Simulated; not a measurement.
Set up this calculation, as the native input.

```
Task                : single point
Functional          : PBEsol
Potentials or basis : all-electron LAPW, scalar-relativistic
Cutoff              : 247 eV (chosen from the basis error)
Basis error allowed : 0.002 eV/atom
k mesh              : 12 × 12 × 12
Occupations         : fermi-dirac, width 0.05 eV
Spin                : no spin polarisation
```

Crystal: Ti2Rh.

```
Rh Ti
1.0
    -1.52600    1.52600    4.90797
     1.52600   -1.52600    4.90797
     1.52600    1.52600   -4.90797
Rh Ti
1 2
Cartesian
  0.0000 0.0000 0.0000
  0.0000 0.0000 3.3219
  0.0000 0.0000 6.4940
```

The cell comes from a database or a generator and needn't be the stable form of this composition.


One way to write it, as run:

input.yaml

```yaml
crystal:
  lattice:
    - [-1.52599509, 1.52599509, 4.9079679]
    - [1.52599509, -1.52599509, 4.9079679]
    - [1.52599509, 1.52599509, -4.9079679]
  atoms:
    - { symbol: Rh, position: [0.0, 0.0, 0.0] }
    - { symbol: Ti, position: [0.33842106, 0.33842106, 0.0] }
    - { symbol: Ti, position: [0.66157894, 0.66157894, 0.0] }
kpoints:
  mp_grid: { grid: [12, 12, 12] }
scf:
  occupations: { method: fermi_dirac, width: 0.05 }
hamiltonian:
  xc: pbesol
  pseudopotentials: { kind: all_electron, lapw: { basis_error: 0.002 } }
output:
  forces: true
  stress: true
  eigenvalues: true
```

Potentials or basis: all-electron LAPW, scalar-relativistic.

Command:

```sh
$ dft run input.yaml --threads 2 --pin off --max-ram 8192MiB --backend cpu --events-out ev --progress --plain --runs-dir out
```

Results of the run:

The pressure is -4.3 GPa and the largest force is 0.012 eV/Å. The band gap on the k mesh is none (metal or under the smearing width).

It took 56 s on 2 threads of Arm Neoverse N1 (shared host), peak memory 0.71 GiB.
